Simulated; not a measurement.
# SiGeHO+ (quintet): correlated methods under varied settings

What do other methods and options give for SiGeHO+ (quintet) at this geometry, and how long do they take?

Method: the settings change from run to run; program: unnamed code, Gaussian basis.

22 further runs of the same task are left out: 9 that didn't finish, 13 set aside as unsound or not needed.

### 1 The system

The geometry is a PBE0/def2-TZVP stationary point (not a proven minimum) of the parent state, kept for this charge and spin. No spin-orbit coupling is included. The filled d shell of Ge may be among the frozen orbitals whatever the setting's name suggests; the logs give the count.

4 atoms, charge 1, spin multiplicity 5.

Atoms are counted from 1 here; the program's logs count them from 0.

Bond lengths: Ge1–Si2 2.398 Å, Si2–O3 1.648 Å, O3–H4 0.961 Å. Angles: Ge1–Si2–O3 111.2°, Si2–O3–H4 119.3°.

Geometry (Å):

```
Ge    0.00000   -0.08697    1.03330
Si    0.00000    0.62352   -1.25699
O     0.00000   -0.66728   -2.28133
H     0.00000   -0.51386   -3.23034
```

### 2 CCSD(T) on UHF/STO-3G

File in.yaml:

```yaml
crystal:
  periodic: [false, false, false]
  atoms:
    - {symbol: Ge, position_ang: [0.000000, -0.086975, 1.033304]}
    - {symbol: Si, position_ang: [0.000000, 0.623522, -1.256992]}
    - {symbol: O, position_ang: [0.000000, -0.667282, -2.281334]}
    - {symbol: H, position_ang: [0.000000, -0.513860, -3.230336]}
basis:
  gaussian: {orbitals: STO-3G, point_charges: [{charge: 1.00, position_ang: [3.087, 0.726, 0.007]}]}
total_charge: 1
magnetization: {spin_polarized: true, initial_magnetization: 4}
correlation: {method: ccsd_t, electrons: all, diis_vectors: 12}
scf: {lower_state_search: off}
```

Command:

```console
$ dft run in.yaml --threads 1 --pin off --events-out ev --progress --plain --max-ram 2393MiB
```

Log:

```text
Functional definition: HF
  name "HF"
  cite "Fock, Z. Phys. 61, 126 (1930) doi:10.1007/BF01340294"
  parent pbe
  exchange = exact_x
  correlation = 0
these checks for a lower state are left out or cut short: stability, starts, cluster_reference, orbital_swaps, neighbouring_geometries, increment
350 factors; integrals over basis functions are off by at most 4.4e-5 eV
mean field evaluation 1: about -65611.6359 eV, gradient 2.0e1 eV
mean field evaluation 2: about -65611.6747 eV, gradient 2.0e1 eV
mean field evaluation 4: about -65615.1090 eV, gradient 2.5e0 eV
mean field evaluation 8: about -65615.5519 eV, gradient 4.4e-1 eV
mean field evaluation 16: about -65615.5709 eV, gradient 1.1e-6 eV
mean field -65615.57088887 eV, -2411.3277543345 hartree, gradient 1.1e-6 eV, S^2 6.012472; 0 other end points of the search recorded, 0 dependent functions left out
reference -65615.57088887 eV, -2411.3277543345 hartree; 29, 25 occupied and 4, 8 virtual orbitals, 350 factors
second order -2.40961068 eV of doubles, -0.00000000 eV of singles
cycle   1  -2.57196303 eV  change   -1.6e-1 eV  update   1.3e-1
cycle   2  -2.85668660 eV  change   -2.8e-1 eV  update   5.3e-2
cycle   3  -3.00758738 eV  change   -1.5e-1 eV  update   3.9e-2
cycle   4  -3.01686360 eV  change   -9.3e-3 eV  update   1.3e-2
cycle   5  -3.02301862 eV  change   -6.2e-3 eV  update   7.2e-3
cycle   6  -3.03004556 eV  change   -7.0e-3 eV  update   4.4e-3
cycle   7  -3.03057356 eV  change   -5.3e-4 eV  update   2.7e-3
cycle   8  -3.03020591 eV  change    3.7e-4 eV  update   1.4e-3
cycle   9  -3.03112000 eV  change   -9.1e-4 eV  update   5.4e-4
cycle  10  -3.03144202 eV  change   -3.2e-4 eV  update   2.9e-4
cycle  11  -3.03131756 eV  change    1.2e-4 eV  update   1.8e-4
cycle  12  -3.03112908 eV  change    1.9e-4 eV  update   1.1e-4
cycle  13  -3.03116301 eV  change   -3.4e-5 eV  update   6.4e-5
cycle  14  -3.03119849 eV  change   -3.5e-5 eV  update   4.0e-5
perturbative correction -0.22184592 eV, -0.0081526871 hartree
Total energy: -65618.82393327 eV, -2411.4473015115 hartree
Checks for a lower state left out: stability, starts, cluster_reference, orbital_swaps, neighbouring_geometries, increment
```

Run time: 1.5 s. Hardware: 1 thread of Arm Neoverse V2, shared host.

From the report: ⟨S²⟩ of the determinant 6.012 (pure quintet: 6.00); correlation -3.2530 eV; T1 0.021; largest double amplitude 0.09.

### 3 MP2 on UHF/STO-3G

File in.yaml:

```yaml
crystal:
  periodic: [false, false, false]
  atoms:
    - {symbol: Ge, position_ang: [0.000000, -0.086975, 1.033304]}
    - {symbol: Si, position_ang: [0.000000, 0.623522, -1.256992]}
    - {symbol: O, position_ang: [0.000000, -0.667282, -2.281334]}
    - {symbol: H, position_ang: [0.000000, -0.513860, -3.230336]}
basis:
  gaussian: {orbitals: STO-3G}
total_charge: 1
magnetization: {spin_polarized: true, initial_magnetization: 4}
correlation: {method: mp2, electrons: outside_noble_gas}
scf: {lower_state_search: light}
```

Same command.

Log:

```text
Functional definition: HF
  name "HF"
  cite "Fock, Z. Phys. 61, 126 (1930) doi:10.1007/BF01340294"
  parent pbe
  exchange = exact_x
  correlation = 0
350 factors; integrals over basis functions are off by at most 4.4e-5 eV
mean field evaluation 1: about -65615.5327 eV, gradient 2.0e1 eV
mean field evaluation 2: about -65615.5723 eV, gradient 2.0e1 eV
mean field evaluation 4: about -65619.1782 eV, gradient 2.5e0 eV
mean field evaluation 8: about -65619.6352 eV, gradient 4.7e-1 eV
mean field evaluation 16: about -65619.6564 eV, gradient 2.6e-6 eV
mean field evaluation 32: about -65618.1276 eV, gradient 2.1e-2 eV
mean field evaluation 64: about -65618.1096 eV, gradient 1.1e0 eV
mean field evaluation 96: about -65619.4507 eV, gradient 9.8e-1 eV
mean field -65619.65642605 eV, -2411.4778950569 hartree, gradient 2.6e-6 eV, S^2 6.011622; 9 other end points of the search recorded, 0 dependent functions left out
20 core orbitals not correlated, not the lowest: weight in the atoms' cores, before any rotation towards them, 0.974 or more for the frozen orbitals, at most 0.016 for the correlated occupied ones
reference -65619.65642605 eV, -2411.4778950569 hartree; 9, 5 occupied and 4, 8 virtual orbitals, 350 factors
second order -2.18930888 eV of doubles, -0.00000000 eV of singles
Total energy: -65621.84573493 eV, -2411.5583506742 hartree
```

It took 1.4 s on 1 thread of Arm Neoverse V2, shared host.

From the report: ⟨S²⟩ of the determinant 6.012 (pure quintet: 6.00).

### 4 CCSDT(Q)/B on UHF/STO-3G

Edit in.yaml of step 3 so:

```diff
@@ -11,3 +11,2 @@
 magnetization: {spin_polarized: true, initial_magnetization: 4}
-correlation: {method: mp2, electrons: outside_noble_gas}
-scf: {lower_state_search: light}
+correlation: {method: ccsdt_q_b, electrons: outside_noble_gas}
```

Same command.

Log:

```text
Functional definition: HF
  name "HF"
  cite "Fock, Z. Phys. 61, 126 (1930) doi:10.1007/BF01340294"
  parent pbe
  exchange = exact_x
  correlation = 0
485 factors; integrals over basis functions are off by at most 4.4e-8 eV
mean field evaluation 1: about -65615.5289 eV, gradient 2.0e1 eV
mean field evaluation 2: about -65615.5741 eV, gradient 2.0e1 eV
mean field evaluation 4: about -65619.1785 eV, gradient 2.5e0 eV
mean field evaluation 8: about -65619.6356 eV, gradient 4.7e-1 eV
mean field evaluation 16: about -65619.6566 eV, gradient 1.3e-6 eV
mean field evaluation 32: about -65618.1130 eV, gradient 6.8e-1 eV
mean field evaluation 64: about -65617.5288 eV, gradient 4.0e-1 eV
mean field evaluation 96: about -65618.0155 eV, gradient 1.2e-5 eV
mean field evaluation 128: about -65617.4255 eV, gradient 8.4e-1 eV
mean field evaluation 160: about -65618.1279 eV, gradient 1.1e-1 eV
mean field evaluation 192: about -65615.0224 eV, gradient 9.2e0 eV
mean field evaluation 224: about -65613.2037 eV, gradient 1.3e0 eV
mean field evaluation 256: about -65615.6389 eV, gradient 4.7e-2 eV
mean field evaluation 288: about -65617.5441 eV, gradient 1.6e0 eV
mean field evaluation 320: about -65616.6700 eV, gradient 5.3e-3 eV
mean field evaluation 352: about -65617.4725 eV, gradient 7.7e-2 eV
mean field evaluation 384: about -65614.7761 eV, gradient 5.6e0 eV
mean field evaluation 416: about -65616.3565 eV, gradient 7.1e-1 eV
mean field evaluation 448: about -65613.7417 eV, gradient 7.1e0 eV
mean field evaluation 480: about -65619.6566 eV, gradient 1.3e-2 eV
mean field evaluation 512: about -65618.2555 eV, gradient 5.6e0 eV
mean field evaluation 544: about -65615.2015 eV, gradient 6.6e-1 eV
mean field evaluation 576: about -65617.3920 eV, gradient 1.8e0 eV
mean field evaluation 608: about -65616.8505 eV, gradient 8.5e-1 eV
mean field evaluation 640: about -65616.3389 eV, gradient 4.2e-4 eV
mean field -65619.65660678 eV, -2411.4779016984 hartree, gradient 1.3e-6 eV, S^2 6.011622; 12 other end points of the search recorded, 0 dependent functions left out
determinant -65619.65660678 eV, -2411.4779016984 hartree, with singles and doubles -65622.47905822 eV, -2411.5816248757 hartree
determinant -65618.12552787 eV, -2411.4216355862 hartree, with singles and doubles -65620.36323244 eV, -2411.5038697123 hartree
determinant -65618.01549843 eV, -2411.4175920789 hartree, with singles and doubles -65620.37037052 eV, -2411.5041320322 hartree
determinant -65617.47126961 eV, -2411.3975920385 hartree, with singles and doubles -65619.35130949 eV, -2411.4666822298 hartree
determinant -65616.66998168 eV, -2411.3681452503 hartree, with singles and doubles -65619.19925321 eV, -2411.4610942646 hartree
determinant -65616.33892746 eV, -2411.3559792321 hartree, with singles and doubles -65619.59972354 eV, -2411.4758112780 hartree
20 core orbitals not correlated, not the lowest: weight in the atoms' cores, before any rotation towards them, 0.974 or more for the frozen orbitals, at most 0.016 for the correlated occupied ones
reference -65619.65660678 eV, -2411.4779016984 hartree; 9, 5 occupied and 4, 8 virtual orbitals, 485 factors
second order -2.18931476 eV of doubles, -0.00000000 eV of singles
cycle   1  -2.38754825 eV  change   -2.0e-1 eV  update   1.3e-1
cycle   2  -2.70708675 eV  change   -3.2e-1 eV  update   8.4e-2
cycle   3  -3.00160150 eV  change   -2.9e-1 eV  update   4.7e-2
cycle   4  -3.04351508 eV  change   -4.2e-2 eV  update   1.9e-2
cycle   5  -3.04667770 eV  change   -3.2e-3 eV  update   1.3e-2
cycle   6  -3.05143176 eV  change   -4.8e-3 eV  update   6.8e-3
cycle   7  -3.06214793 eV  change   -1.1e-2 eV  update   4.8e-3
cycle   8  -3.06073142 eV  change    1.4e-3 eV  update   2.4e-3
cycle   9  -3.05949166 eV  change    1.2e-3 eV  update   1.2e-3
cycle  10  -3.06112876 eV  change   -1.6e-3 eV  update   6.1e-4
cycle  11  -3.06103689 eV  change    9.2e-5 eV  update   3.2e-4
cycle  12  -3.06106966 eV  change   -3.3e-5 eV  update   1.9e-4
cycle  13  -3.06099048 eV  change    7.9e-5 eV  update   1.1e-4
cycle  14  -3.06090701 eV  change    8.3e-5 eV  update   6.8e-5
cycle  15  -3.06093095 eV  change   -2.4e-5 eV  update   4.1e-5
cycle  16  -3.06099530 eV  change   -6.4e-5 eV  update   2.6e-5
cycle  17  -3.06100345 eV  change   -8.2e-6 eV  update   1.4e-5
cycle  18  -3.06099697 eV  change    6.5e-6 eV  update   9.2e-6
cycle  19  -3.06099404 eV  change    2.9e-6 eV  update   6.5e-6
cycle  20  -3.06098680 eV  change    7.2e-6 eV  update   4.1e-6
cycle  21  -3.06098556 eV  change    1.2e-6 eV  update   2.9e-6
cycle  22  -3.06098997 eV  change   -4.4e-6 eV  update   1.6e-6
cycle  23  -3.06099107 eV  change   -1.1e-6 eV  update   1.0e-6
perturbative correction 0.00725961 eV, 0.0002667858 hartree
Total energy: -65622.71033824 eV, -2411.5901242597 hartree
```

Run time: 7.5 s. Hardware: 1 thread of Arm Neoverse V2, shared host.

From the report: ⟨S²⟩ of the determinant 6.012 (pure quintet: 6.00); correlation -3.0537 eV; T1 0.040; largest double amplitude 0.12.

### 5 BCCD on ROHF/cc-pVDZ

Edit in.yaml of step 4 so:

```diff
@@ -8,5 +8,5 @@
 basis:
-  gaussian: {orbitals: STO-3G}
+  gaussian: {orbitals: cc-pVDZ}
 total_charge: 1
-magnetization: {spin_polarized: true, initial_magnetization: 4}
-correlation: {method: ccsdt_q_b, electrons: outside_noble_gas}
+magnetization: {spin_polarized: false, initial_magnetization: 4}
+correlation: {method: bccd, electrons: outside_noble_gas}
```

Launched as before.

Log:

```text
Functional definition: HF
  name "HF"
  cite "Fock, Z. Phys. 61, 126 (1930) doi:10.1007/BF01340294"
  parent pbe
  exchange = exact_x
  correlation = 0
685 factors; integrals over basis functions are off by at most 1.4e-3 eV
mean field evaluation 1: about -66369.5497 eV, gradient 5.7e1 eV
mean field evaluation 2: about -66369.5935 eV, gradient 5.7e1 eV
mean field evaluation 4: about -66376.7938 eV, gradient 2.1e1 eV
mean field evaluation 8: about -66378.3116 eV, gradient 6.8e-1 eV
mean field evaluation 16: about -66378.3637 eV, gradient 4.0e-3 eV
mean field evaluation 32: about -66378.3504 eV, gradient 2.5e-1 eV
mean field evaluation 64: about -66375.0591 eV, gradient 2.1e-6 eV
mean field evaluation 96: about -66376.0516 eV, gradient 4.3e-1 eV
mean field evaluation 128: about -66376.0559 eV, gradient 2.5e-1 eV
mean field evaluation 160: about -66368.9725 eV, gradient 2.2e1 eV
mean field evaluation 192: about -66371.2640 eV, gradient 3.3e1 eV
mean field evaluation 224: about -66374.7429 eV, gradient 2.0e1 eV
mean field evaluation 256: about -66377.0017 eV, gradient 1.0e-1 eV
mean field evaluation 288: about -66375.4272 eV, gradient 2.2e0 eV
mean field evaluation 320: about -66371.2609 eV, gradient 2.2e0 eV
mean field evaluation 352: about -66369.3383 eV, gradient 2.1e1 eV
mean field evaluation 384: about -66376.0574 eV, gradient 1.6e-3 eV
mean field evaluation 416: about -66374.1262 eV, gradient 5.4e0 eV
mean field evaluation 448: about -66372.7953 eV, gradient 2.2e-3 eV
mean field evaluation 480: about -66372.2279 eV, gradient 3.6e-2 eV
mean field evaluation 512: about -66371.2710 eV, gradient 2.0e0 eV
mean field evaluation 544: about -66371.0210 eV, gradient 1.5e0 eV
mean field evaluation 576: about -66370.6375 eV, gradient 1.7e1 eV
mean field evaluation 608: about -66371.4578 eV, gradient 1.8e-2 eV
mean field evaluation 640: about -66371.5156 eV, gradient 1.1e0 eV
mean field evaluation 672: about -66371.4794 eV, gradient 1.3e-1 eV
mean field evaluation 704: about -66370.2676 eV, gradient 6.4e0 eV
mean field evaluation 736: about -66369.4807 eV, gradient 7.3e-4 eV
mean field evaluation 768: about -66376.0142 eV, gradient 2.5e-1 eV
mean field evaluation 800: about -66367.5327 eV, gradient 4.9e1 eV
mean field evaluation 832: about -66375.3934 eV, gradient 2.0e-2 eV
mean field evaluation 864: about -66375.0591 eV, gradient 1.4e-3 eV
mean field evaluation 896: about -66373.2734 eV, gradient 5.3e0 eV
mean field evaluation 928: about -66371.6075 eV, gradient 8.3e0 eV
mean field evaluation 960: about -66377.0021 eV, gradient 4.0e-2 eV
mean field evaluation 992: about -66375.7122 eV, gradient 2.8e0 eV
mean field evaluation 1024: about -66374.2889 eV, gradient 1.0e0 eV
mean field evaluation 1056: about -66373.3293 eV, gradient 2.4e-3 eV
mean field evaluation 1088: about -66372.2275 eV, gradient 7.3e-2 eV
mean field -66378.36370739 eV, -2439.3598733755 hartree, gradient 1.4e-6 eV, S^2 6.000000; 13 other end points of the search recorded, 0 dependent functions left out
mean field evaluation 1120: about -66378.4160 eV, gradient 3.2e-1 eV
mean field evaluation 1152: about -66376.3263 eV, gradient 9.3e-1 eV
mean field evaluation 1184: about -66376.3220 eV, gradient 5.9e-3 eV
mean field evaluation 1216: about -66372.8964 eV, gradient 6.4e0 eV
determinant -66378.36370739 eV, -2439.3598733755 hartree, with singles and doubles -66386.87714708 eV, -2439.6727365136 hartree
determinant -66377.00203362 eV, -2439.3098327878 hartree, with singles and doubles -66385.19738564 eV, -2439.6110064192 hartree
determinant -66376.05740163 eV, -2439.2751182023 hartree, with singles and doubles -66384.32363121 eV, -2439.5788965364 hartree
determinant -66375.39338285 eV, -2439.2507159620 hartree, with singles and doubles -66384.20868110 eV, -2439.5746721978 hartree
determinant -66375.33419326 eV, -2439.2485407847 hartree, with singles and doubles -66383.94114904 eV, -2439.5648405759 hartree
determinant -66375.05912799 eV, -2439.2384323228 hartree, with singles and doubles -66383.11517722 eV, -2439.5344866711 hartree
20 core orbitals not correlated: weight in the atoms' cores, before any rotation towards them, 1.000 or more for the frozen orbitals, at most 0.000 for the correlated occupied ones
reference -66378.36370739 eV, -2439.3598733755 hartree; 9, 5 occupied and 35, 39 virtual orbitals, 685 factors
second order -7.82322845 eV of doubles, -0.03214238 eV of singles
cycle   1  -8.48162868 eV  change    3.2e-2 eV  update   2.2e-2
cycle   2  -8.48806277 eV  change   -6.4e-3 eV  update   1.0e-2
cycle   3  -8.48907470 eV  change   -1.0e-3 eV  update   7.5e-3
cycle   4  -8.48431020 eV  change    4.8e-3 eV  update   5.0e-3
cycle   5  -8.48907818 eV  change   -4.8e-3 eV  update   2.9e-3
cycle   6  -8.48867753 eV  change    4.0e-4 eV  update   1.2e-3
cycle   7  -8.48829906 eV  change    3.8e-4 eV  update   4.3e-4
cycle   8  -8.48845268 eV  change   -1.5e-4 eV  update   1.9e-4
cycle   9  -8.48841987 eV  change    3.3e-5 eV  update   8.8e-5
cycle  10  -8.48840290 eV  change    1.7e-5 eV  update   4.6e-5
cycle  11  -8.48841507 eV  change   -1.2e-5 eV  update   2.5e-5
cycle  12  -8.48842182 eV  change   -6.7e-6 eV  update   1.2e-5
Total energy: -66386.85212921 eV, -2439.6718171238 hartree
```

It took 24 s on 1 thread of Arm Neoverse V2, shared host.

From the report: correlation -8.4884 eV; largest double amplitude 0.10.

(Part 1 of 2 ends here.)
